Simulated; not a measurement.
**C₄H₉ClOSi: single points with varied inputs**

How do the results and run time of C₄H₉ClOSi respond when the settings are drawn wide?

The runs use an electronic-structure code, Gaussian basis; the settings change from run to run.

## (1) The relaxed structure

The structure was relaxed beforehand with PBE0-D4 in a triple-zeta def2 set.

SMILES `CC(C)(C)O[Si]Cl`, 16 atoms, charge 0, spin multiplicity 1.

Atoms are counted from 1 here; the program's logs count them from 0.

Bond lengths: C1–C2 1.519 Å, C1–H8 1.092 Å, C1–H9 1.092 Å, C1–H10 1.090 Å, C2–C3 1.518 Å, C2–C4 1.519 Å, C2–O5 1.440 Å, C3–H11 1.092 Å, C3–H12 1.092 Å, C3–H13 1.092 Å, C4–H14 1.090 Å, C4–H15 1.092 Å, C4–H16 1.092 Å, O5–Si6 1.614 Å, Si6–Cl7 2.129 Å. Angles: C2–C1–H8 110.3°, C2–C1–H9 109.9°, C2–C1–H10 111.0°, H8–C1–H9 108.3°, H8–C1–H10 108.8°, H9–C1–H10 108.4°, C1–C2–C3 110.8°, C1–C2–C4 111.5°, C1–C2–O5 108.8°, C3–C2–C4 110.8°, C3–C2–O5 105.8°, C4–C2–O5 108.8°, C2–C3–H11 110.4°, C2–C3–H12 110.4°, C2–C3–H13 110.4°, H11–C3–H12 108.5°, H11–C3–H13 108.5°, H12–C3–H13 108.5° and more.

## (2) r2SCAN50/STO-3G

Options: atoms shaken by 0.15 Å, a point charge of 1.00 e beside it.

in.yaml

```yaml
crystal:
  periodic: [false, false, false]
  atoms:
    - {symbol: C, position_ang: [0.863312, -1.252241, -0.305461]}
    - {symbol: C, position_ang: [0.045834, -0.070999, -0.143057]}
    - {symbol: C, position_ang: [-0.692641, 0.094950, -1.582643]}
    - {symbol: C, position_ang: [-1.071004, -0.142100, 0.951031]}
    - {symbol: O, position_ang: [1.009998, 1.186129, -0.147816]}
    - {symbol: Si, position_ang: [1.998630, 2.010122, 0.892638]}
    - {symbol: Cl, position_ang: [1.982742, 0.949527, 2.772776]}
    - {symbol: H, position_ang: [1.604513, -1.248073, -0.868147]}
    - {symbol: H, position_ang: [0.286135, -2.203320, -0.137467]}
    - {symbol: H, position_ang: [1.088550, -1.321148, 1.078882]}
    - {symbol: H, position_ang: [0.155250, 0.106170, -2.296748]}
    - {symbol: H, position_ang: [-1.585473, 0.957157, -1.793763]}
    - {symbol: H, position_ang: [-1.237073, -0.737090, -1.752941]}
    - {symbol: H, position_ang: [-0.745627, 0.182805, 1.788746]}
    - {symbol: H, position_ang: [-1.511224, 1.138012, 0.944307]}
    - {symbol: H, position_ang: [-1.853929, -0.547469, 0.615583]}
basis:
  gaussian: {orbitals: STO-3G, point_charges: [{charge: 1.00, position_ang: [6.345, 0.490, 0.902]}]}
hamiltonian: {xc: {name: r2SCAN50}}
output: {forces: true}
```

Run with:

```bash
$ dft run in.yaml --threads 2 --pin off --events-out ev --progress --plain --max-ram 22528MiB --backend cpu
```

Standard output (excerpt; [...] marks lines left out):

```text
Functional definition: r2SCAN50
  name "r2SCAN50"
  cite "Bursch, Neugebauer, Ehlert & Grimme, J. Chem. Phys. 156, 134105 (2022) doi:10.1063/5.0086040"
  cite "Furness, Kaplan, Ning, Perdew & Sun, J. Phys. Chem. Lett. 11, 8208 (2020) doi:10.1021/acs.jpclett.0c02405"
  cite "Furness, Kaplan, Ning, Perdew & Sun, J. Phys. Chem. Lett. 11, 9248 (2020) doi:10.1021/acs.jpclett.0c03077"
  parent r2scan
[...]
685 factors; integrals over basis functions are off by at most 3.9e-5 eV
[...]
mean field -26425.57419220 eV, -971.1219396659 hartree, gradient 6.8e-5 eV, S^2 0.000000; 0 other end points of the search recorded, 0 dependent functions left out
[...]
reference -26425.57419643 eV, -971.1219398213 hartree; 36, 36 occupied and 16, 16 virtual orbitals, 685 factors
Total energy: -26425.57419643 eV, -971.1219398213 hartree
Atom 0 at     0.863312    -1.252241    -0.305461 Å, force    -7.099375    -4.544754    16.942084 eV/Å
Atom 1 at     0.045834    -0.070999    -0.143057 Å, force    -2.680949     5.764833    -3.854429 eV/Å
Atom 2 at    -0.692641     0.094950    -1.582643 Å, force    -0.006801     5.874673     0.594019 eV/Å
Atom 3 at    -1.071004    -0.142100     0.951031 Å, force     4.720529    12.200357    -5.593523 eV/Å
Atom 4 at     1.009998     1.186129    -0.147816 Å, force    -1.537016    -2.114109     1.630586 eV/Å
Atom 5 at     1.998630     2.010122     0.892638 Å, force    -1.085551    -0.827051    -1.101512 eV/Å
Atom 6 at     1.982742     0.949527     2.772776 Å, force    -0.167813    -0.235471    -0.347011 eV/Å
Atom 7 at     1.604513    -1.248073    -0.868147 Å, force     8.374905    -0.105647    -6.302883 eV/Å
Atom 8 at     0.286135    -2.203320    -0.137467 Å, force     0.415028     1.235742    -2.167882 eV/Å
Atom 9 at     1.088550    -1.321148     1.078882 Å, force     1.179077     0.168067    -6.118746 eV/Å
Atom 10 at     0.155250     0.106170    -2.296748 Å, force    -1.163535     0.580542     0.037050 eV/Å
Atom 11 at    -1.585473     0.957157    -1.793763 Å, force     4.351730    -2.581223     1.268337 eV/Å
Atom 12 at    -1.237073    -0.737090    -1.752941 Å, force    -1.907466    -4.112851    -0.555386 eV/Å
Atom 13 at    -0.745627     0.182805     1.788746 Å, force     2.772002    -1.011474     8.654960 eV/Å
Atom 14 at    -1.511224     1.138012     0.944307 Å, force     1.219275    -4.894676    -1.405913 eV/Å
Atom 15 at    -1.853929    -0.547469     0.615583 Å, force    -7.388339    -5.392653    -1.765794 eV/Å
Dipole moment:    -0.482752    -0.028276    -0.587534 e Å
```

It took 3.5 s on 2 threads of AMD EPYC 7R13, shared host.

Largest force 18.923 eV/Å, dipole 3.65 D.

## (3) BLYP/aug-cc-pVDZ

in.yaml

```yaml
crystal:
  periodic: [false, false, false]
  atoms:
    - {symbol: C, position_ang: [0.805216, -1.172610, -0.077659]}
    - {symbol: C, position_ang: [-0.045997, 0.080099, -0.196962]}
    - {symbol: C, position_ang: [-0.669170, 0.180446, -1.577710]}
    - {symbol: C, position_ang: [-1.113122, 0.133382, 0.883073]}
    - {symbol: O, position_ang: [0.805038, 1.234840, -0.067096]}
    - {symbol: Si, position_ang: [1.829980, 2.040527, 0.884008]}
    - {symbol: Cl, position_ang: [1.952981, 0.900652, 2.677674]}
    - {symbol: H, position_ang: [1.594568, -1.168194, -0.832243]}
    - {symbol: H, position_ang: [0.186719, -2.058857, -0.234823]}
    - {symbol: H, position_ang: [1.262476, -1.241890, 0.909738]}
    - {symbol: H, position_ang: [0.105985, 0.181157, -2.346298]}
    - {symbol: H, position_ang: [-1.247147, 1.102004, -1.668625]}
    - {symbol: H, position_ang: [-1.335117, -0.666347, -1.756749]}
    - {symbol: H, position_ang: [-0.667370, 0.072346, 1.876259]}
    - {symbol: H, position_ang: [-1.682228, 1.062388, 0.808549]}
    - {symbol: H, position_ang: [-1.805610, -0.702545, 0.763264]}
basis:
  gaussian: {orbitals: aug-cc-pVDZ}
hamiltonian: {xc: {name: BLYP}}
```

Same command.

Standard output:

```text
Functional definition: BLYP
  name "BLYP"
  cite "Becke, Phys. Rev. A 38, 3098 (1988) doi:10.1103/PhysRevA.38.3098"
  cite "Lee, Yang & Parr, Phys. Rev. B 37, 785 (1988) doi:10.1103/PhysRevB.37.785"
  parameter beta = 0.0042
  parameter a = 0.04918
  parameter b = 0.132
  parameter c = 0.2533
  parameter d = 0.349
  exchange = b88_x(beta = beta)
  correlation = lyp_c(a = a, b = b, c = c, d = d)
2331 factors; their error is unknown
mean field evaluation 1: about -26715.3630 eV, gradient 1.1e2 eV
mean field evaluation 2: about -26509.9789 eV, gradient 2.9e2 eV
mean field evaluation 4: about -26739.0942 eV, gradient 3.7e1 eV
mean field evaluation 8: about -26741.7047 eV, gradient 2.4e-1 eV
mean field evaluation 16: about -26741.6162 eV, gradient 4.5e-4 eV
mean field -26741.61620295 eV, -982.7362693400 hartree, gradient 5.7e-5 eV, S^2 0.000000; 0 other end points of the search recorded, 0 dependent functions left out
reference -26741.61674078 eV, -982.7362891047 hartree; 36, 36 occupied and 214, 214 virtual orbitals, 2331 factors
Total energy: -26741.61674078 eV, -982.7362891047 hartree
```

Wall time 9 s (2 threads of AMD EPYC 7R13, shared host); peak memory 0.53 GiB.

## (4) wB97M-V/x2c-TZVPPall

Options: atoms shaken by 0.03 Å.

in.yaml

```yaml
crystal:
  periodic: [false, false, false]
  atoms:
    - {symbol: C, position_ang: [0.814106, -1.180656, -0.088852]}
    - {symbol: C, position_ang: [-0.053018, 0.113539, -0.189865]}
    - {symbol: C, position_ang: [-0.704168, 0.180801, -1.585879]}
    - {symbol: C, position_ang: [-1.144674, 0.106346, 0.859570]}
    - {symbol: O, position_ang: [0.841493, 1.213028, -0.098995]}
    - {symbol: Si, position_ang: [1.837276, 2.030098, 0.888368]}
    - {symbol: Cl, position_ang: [1.994166, 0.899922, 2.688073]}
    - {symbol: H, position_ang: [1.535848, -1.171919, -0.807773]}
    - {symbol: H, position_ang: [0.126003, -2.009779, -0.246022]}
    - {symbol: H, position_ang: [1.303780, -1.237376, 0.927328]}
    - {symbol: H, position_ang: [0.121003, 0.202425, -2.346051]}
    - {symbol: H, position_ang: [-1.262205, 1.109610, -1.688475]}
    - {symbol: H, position_ang: [-1.292921, -0.694231, -1.716097]}
    - {symbol: H, position_ang: [-0.701850, 0.077574, 1.882744]}
    - {symbol: H, position_ang: [-1.681027, 1.026909, 0.811550]}
    - {symbol: H, position_ang: [-1.834326, -0.720018, 0.785773]}
basis:
  gaussian: {orbitals: x2c-TZVPPall}
hamiltonian: {xc: {name: wB97M-V}}
output: {forces: true}
```

Run with:

```bash
$ dft run in.yaml --threads 2 --pin off --events-out ev --progress --plain --max-ram 22528MiB --backend cuda --devices 0, --max-vram 18GiB
```

Standard output (excerpt; [...] marks lines left out):

```text
Functional definition: wB97M-V
  name "wB97M-V"
  cite "Mardirossian & Head-Gordon, J. Chem. Phys. 144, 214110 (2016) doi:10.1063/1.4952647"
  cite "Becke, J. Chem. Phys. 107, 8554 (1997) doi:10.1063/1.475007"
  cite "Vydrov & Van Voorhis, J. Chem. Phys. 133, 244103 (2010) doi:10.1063/1.3521275"
  # Of w^i u^j: cxij and so on, Table III.
[...]
  gx(w, u) = 1 - cx + cx01*u + cx10*w
  gss(w, u) = css00 + css04*u^4 + css10*w + css20*w^2 + css43*w^4*u^3
  gos(w, u) = cos00 + cos10*w + (cos20 + cos21*u)*w^2 + (cos60 + cos61*u)*w^6
[...]
      + integral(e_c_pw_mod_opposite_spin*gos(b97_w_opposite, b97_u_opposite)) + vv10(b, c)
2001 factors; their error is unknown
462 factors; integrals over basis functions are off by at most 1.4e-5 eV
[...]
Atom 6 at     1.994166     0.899922     2.688073 Å, force    -0.105937    -0.050772    -0.048751 eV/Å
Atom 7 at     1.535848    -1.171919    -0.807773 Å, force     1.991745    -0.026380    -2.049282 eV/Å
Atom 8 at     0.126003    -2.009779    -0.246022 Å, force     0.261758    -0.280122     0.143270 eV/Å
Atom 9 at     1.303780    -1.237376     0.927328 Å, force    -0.657047    -0.069253    -1.078366 eV/Å
Atom 10 at     0.121003     0.202425    -2.346051 Å, force    -0.800970    -0.106585     0.530775 eV/Å
Atom 11 at    -1.262205     1.109610    -1.688475 Å, force    -0.240608    -0.154659    -0.019326 eV/Å
Atom 12 at    -1.292921    -0.694231    -1.716097 Å, force    -0.716721    -0.546464    -0.325397 eV/Å
Atom 13 at    -0.701850     0.077574     1.882744 Å, force    -0.228569    -0.116890    -0.671963 eV/Å
Atom 14 at    -1.681027     1.026909     0.811550 Å, force    -0.633242     0.679166    -0.137210 eV/Å
Atom 15 at    -1.834326    -0.720018     0.785773 Å, force    -0.057203    -0.275269    -0.338208 eV/Å
Dipole moment:    -0.300609    -0.153821    -0.285863 e Å
```

Run time: 6 s. Hardware: 1 × H100 (card shared with other runs) with 2 threads of AMD EPYC 7R13, shared host; peak host memory 1.1 GiB.

Largest force 3.714 eV/Å, dipole 2.13 D.

## (5) B2GP-PLYP/cc-pVTZ-DK

Options: a point charge of 0.50 e beside it.

in.yaml

```yaml
crystal:
  periodic: [false, false, false]
  atoms:
    - {symbol: C, position_ang: [0.805216, -1.172610, -0.077659]}
    - {symbol: C, position_ang: [-0.045997, 0.080099, -0.196962]}
    - {symbol: C, position_ang: [-0.669170, 0.180446, -1.577710]}
    - {symbol: C, position_ang: [-1.113122, 0.133382, 0.883073]}
    - {symbol: O, position_ang: [0.805038, 1.234840, -0.067096]}
    - {symbol: Si, position_ang: [1.829980, 2.040527, 0.884008]}
    - {symbol: Cl, position_ang: [1.952981, 0.900652, 2.677674]}
    - {symbol: H, position_ang: [1.594568, -1.168194, -0.832243]}
    - {symbol: H, position_ang: [0.186719, -2.058857, -0.234823]}
    - {symbol: H, position_ang: [1.262476, -1.241890, 0.909738]}
    - {symbol: H, position_ang: [0.105985, 0.181157, -2.346298]}
    - {symbol: H, position_ang: [-1.247147, 1.102004, -1.668625]}
    - {symbol: H, position_ang: [-1.335117, -0.666347, -1.756749]}
    - {symbol: H, position_ang: [-0.667370, 0.072346, 1.876259]}
    - {symbol: H, position_ang: [-1.682228, 1.062388, 0.808549]}
    - {symbol: H, position_ang: [-1.805610, -0.702545, 0.763264]}
basis:
  gaussian: {orbitals: cc-pVTZ-DK, point_charges: [{charge: 0.50, position_ang: [5.998, 0.956, 0.695]}]}
hamiltonian: {xc: {name: B2GP-PLYP}}
output: {forces: true}
```

The command is unchanged.

Standard output (excerpt; [...] marks lines left out):

```text
Functional definition: B2GP-PLYP
  name "B2GP-PLYP"
  cite "Karton, Tarnopolsky, Lamère, Schatz & Martin, J. Phys. Chem. A 112, 12868 (2008) doi:10.1021/jp801805p"
  cite "Becke, Phys. Rev. A 38, 3098 (1988) doi:10.1103/PhysRevA.38.3098"
  cite "Lee, Yang & Parr, Phys. Rev. B 37, 785 (1988) doi:10.1103/PhysRevB.37.785"
[...]
1971 factors; integrals over basis functions are off by at most 1.1e-3 eV
[...]
mean field -26776.01055525 eV, -984.0002384736 hartree, gradient 4.5e-6 eV, S^2 0.000000; 0 other end points of the search recorded, 0 dependent functions left out
15 core orbitals not correlated: weight in the atoms' cores, before any rotation towards them, 1.000 or more for the frozen orbitals, at most 0.000 for the correlated occupied ones
reference -26776.01069765 eV, -984.0002437069 hartree; 21, 21 occupied and 308, 308 virtual orbitals, 1971 factors
[...]
Atom 6 at     1.952981     0.900652     2.677674 Å, force     0.090230    -0.064604     0.150049 eV/Å
Atom 7 at     1.594568    -1.168194    -0.832243 Å, force    -0.115044    -0.006010     0.072334 eV/Å
Atom 8 at     0.186719    -2.058857    -0.234823 Å, force     0.096275     0.133574     0.020580 eV/Å
Atom 9 at     1.262476    -1.241890     0.909738 Å, force    -0.082734    -0.005696    -0.135063 eV/Å
Atom 10 at     0.105985     0.181157    -2.346298 Å, force    -0.114902    -0.000074     0.102848 eV/Å
Atom 11 at    -1.247147     1.102004    -1.668625 Å, force     0.087390    -0.141578     0.013185 eV/Å
Atom 12 at    -1.335117    -0.666347    -1.756749 Å, force     0.101023     0.124957     0.032902 eV/Å
Atom 13 at    -0.667370     0.072346     1.876259 Å, force    -0.083348     0.001245    -0.142864 eV/Å
Atom 14 at    -1.682228     1.062388     0.808549 Å, force     0.079806    -0.138141     0.004618 eV/Å
Atom 15 at    -1.805610    -0.702545     0.763264 Å, force     0.101896     0.122705     0.015036 eV/Å
Dipole moment:    -0.528337    -0.233775    -0.338738 e Å
```

It took 6 s on 1 × H100 (card shared with other runs) with 2 threads of AMD EPYC 7R13, shared host; peak host memory 2 GiB.

Largest force 0.379 eV/Å, dipole 3.22 D.

## (6) B97/cc-pVDZ

Options: charge +1, multiplicity 2, high accuracy.

Changes to in.yaml since step 5:

```diff
@@ -20,4 +20,7 @@
 basis:
-  gaussian: {orbitals: cc-pVTZ-DK, point_charges: [{charge: 0.50, position_ang: [5.998, 0.956, 0.695]}]}
-hamiltonian: {xc: {name: B2GP-PLYP}}
+  gaussian: {orbitals: cc-pVDZ}
+total_charge: 1
+magnetization: {spin_polarized: true, initial_magnetization: 1}
+hamiltonian: {xc: {name: B97}}
+accuracy: high
 output: {forces: true}
```

Run with:

```bash
$ dft run in.yaml --threads 2 --pin off --events-out ev --progress --plain --max-ram 22528MiB --backend cpu
```

Standard output (excerpt; [...] marks lines left out):

```text
Functional definition: B97
  name "B97"
  cite "Becke, J. Chem. Phys. 107, 8554 (1997) doi:10.1063/1.475007"
[...]
      + integral(e_c_pw_opposite_spin*poly(b97_u_opposite, cos0, cos1, cos2))
3721 factors; integrals over basis functions are off by at most 4.0e-9 eV
[...]
mean field -26730.25781950 eV, -982.3188564471 hartree, gradient 4.2e-8 eV, S^2 0.755535; 6 other end points of the search recorded, 0 dependent functions left out
[...]
reference -26730.25782197 eV, -982.3188565378 hartree; 36, 35 occupied and 115, 116 virtual orbitals, 3721 factors
Total energy: -26730.25782197 eV, -982.3188565378 hartree
Atom 0 at     0.805216    -1.172610    -0.077659 Å, force     0.350187     0.236969     0.012141 eV/Å
Atom 1 at    -0.045997     0.080099    -0.196962 Å, force    -1.433600    -1.828227    -0.377356 eV/Å
[...]
Atom 6 at     1.952981     0.900652     2.677674 Å, force     0.473563     1.077886    -0.518896 eV/Å
Atom 7 at     1.594568    -1.168194    -0.832243 Å, force     0.252409    -0.076420    -0.262174 eV/Å
Atom 8 at     0.186719    -2.058857    -0.234823 Å, force    -0.210243    -0.227067    -0.016549 eV/Å
Atom 9 at     1.262476    -1.241890     0.909738 Å, force     0.150681    -0.189110     0.356081 eV/Å
Atom 10 at     0.105985     0.181157    -2.346298 Å, force     0.207026    -0.025249    -0.290927 eV/Å
Atom 11 at    -1.247147     1.102004    -1.668625 Å, force    -0.224524     0.268581    -0.074918 eV/Å
Atom 12 at    -1.335117    -0.666347    -1.756749 Å, force    -0.166052    -0.252202     0.011090 eV/Å
Atom 13 at    -0.667370     0.072346     1.876259 Å, force     0.032747    -0.108969     0.415274 eV/Å
Atom 14 at    -1.682228     1.062388     0.808549 Å, force    -0.256066     0.269634    -0.007662 eV/Å
Atom 15 at    -1.805610    -0.702545     0.763264 Å, force    -0.154971    -0.264795    -0.044092 eV/Å
Dipole moment:     0.381793     0.575325    -0.019530 e Å
```

Wall time 2.1 min (2 threads of AMD EPYC 7R13, shared host); peak memory 2 GiB.

Largest force 2.865 eV/Å, ⟨S²⟩ 0.756.

## (7) r2SCAN/def2-SVPD

This run has charge +1, multiplicity 2, restricted open-shell orbitals, coordinates scaled by 1.25, D3(BJ) dispersion, high accuracy.

in.yaml

```yaml
crystal:
  periodic: [false, false, false]
  atoms:
    - {symbol: C, position_ang: [1.006520, -1.465762, -0.097074]}
    - {symbol: C, position_ang: [-0.057497, 0.100124, -0.246203]}
    - {symbol: C, position_ang: [-0.836462, 0.225558, -1.972138]}
    - {symbol: C, position_ang: [-1.391403, 0.166727, 1.103841]}
    - {symbol: O, position_ang: [1.006297, 1.543550, -0.083870]}
    - {symbol: Si, position_ang: [2.287475, 2.550659, 1.105010]}
    - {symbol: Cl, position_ang: [2.441226, 1.125815, 3.347093]}
    - {symbol: H, position_ang: [1.993210, -1.460242, -1.040303]}
    - {symbol: H, position_ang: [0.233398, -2.573572, -0.293529]}
    - {symbol: H, position_ang: [1.578095, -1.552363, 1.137173]}
    - {symbol: H, position_ang: [0.132481, 0.226447, -2.932872]}
    - {symbol: H, position_ang: [-1.558934, 1.377505, -2.085781]}
    - {symbol: H, position_ang: [-1.668897, -0.832934, -2.195936]}
    - {symbol: H, position_ang: [-0.834213, 0.090433, 2.345324]}
    - {symbol: H, position_ang: [-2.102785, 1.327985, 1.010686]}
    - {symbol: H, position_ang: [-2.257012, -0.878181, 0.954080]}
basis:
  gaussian: {orbitals: def2-SVPD}
total_charge: 1
magnetization: {spin_polarized: false, initial_magnetization: 1}
hamiltonian: {xc: {name: r2SCAN}, dispersion: d3bj}
accuracy: high
output: {forces: true}
```

Launched as before.

Standard output (excerpt; [...] marks lines left out):

```text
Warning: the engine holds no damping parameters fitted to this dispersion correction and functional, so the run takes those fitted to r2scan beside the three-body term, which d3bj leaves out (hamiltonian.dispersion, under Limitations)
Functional definition: r2SCAN
  name "r2SCAN"
  cite "Furness, Kaplan, Ning, Perdew & Sun, J. Phys. Chem. Lett. 11, 8208 (2020) doi:10.1021/acs.jpclett.0c02405"
  cite "Furness, Kaplan, Ning, Perdew & Sun, J. Phys. Chem. Lett. 11, 9248 (2020) doi:10.1021/acs.jpclett.0c03077"
  parent r2scan
[...]
4695 factors; integrals over basis functions are off by at most 4.0e-9 eV
[...]
mean field -26705.48017915 eV, -981.4082949592 hartree, gradient 9.4e-8 eV, S^2 0.750000; 12 other end points of the search recorded, 0 dependent functions left out
[...]
reference -26705.48018910 eV, -981.4082953247 hartree; 36, 35 occupied and 190, 191 virtual orbitals, 4695 factors
Total energy: -26705.61485154 eV, -981.4132440781 hartree
[...]
Atom 5 at     2.287475     2.550659     1.105010 Å, force    -2.309833    -3.032897    -0.490357 eV/Å
Atom 6 at     2.441226     1.125815     3.347093 Å, force    -0.296887     1.027636    -1.988187 eV/Å
Atom 7 at     1.993210    -1.460242    -1.040303 Å, force    -3.281843     0.115894     3.063933 eV/Å
Atom 8 at     0.233398    -2.573572    -0.293529 Å, force     2.256255     3.817674     0.574533 eV/Å
Atom 9 at     1.578095    -1.552363     1.137173 Å, force    -1.948091     0.598284    -3.865464 eV/Å
Atom 10 at     0.132481     0.226447    -2.932872 Å, force    -2.971809    -0.037476     3.392617 eV/Å
Atom 11 at    -1.558934     1.377505    -2.085781 Å, force     2.448935    -3.726416     0.677747 eV/Å
Atom 12 at    -1.668897    -0.832934    -2.195936 Å, force     2.821957     3.299074     1.151630 eV/Å
Atom 13 at    -0.834213     0.090433     2.345324 Å, force    -1.459098     0.263471    -4.110617 eV/Å
Atom 14 at    -2.102785     1.327985     1.010686 Å, force     2.429825    -3.771682     0.204474 eV/Å
Atom 15 at    -2.257012    -0.878181     0.954080 Å, force     2.991214     3.317488     0.205267 eV/Å
Dipole moment:    -0.263411     0.134151    -0.707906 e Å
```

Wall time 4.2 min (2 threads of AMD EPYC 7R13, shared host); peak memory 2.2 GiB.

Largest force 4.510 eV/Å.

(Continued in part 2 of 2.)
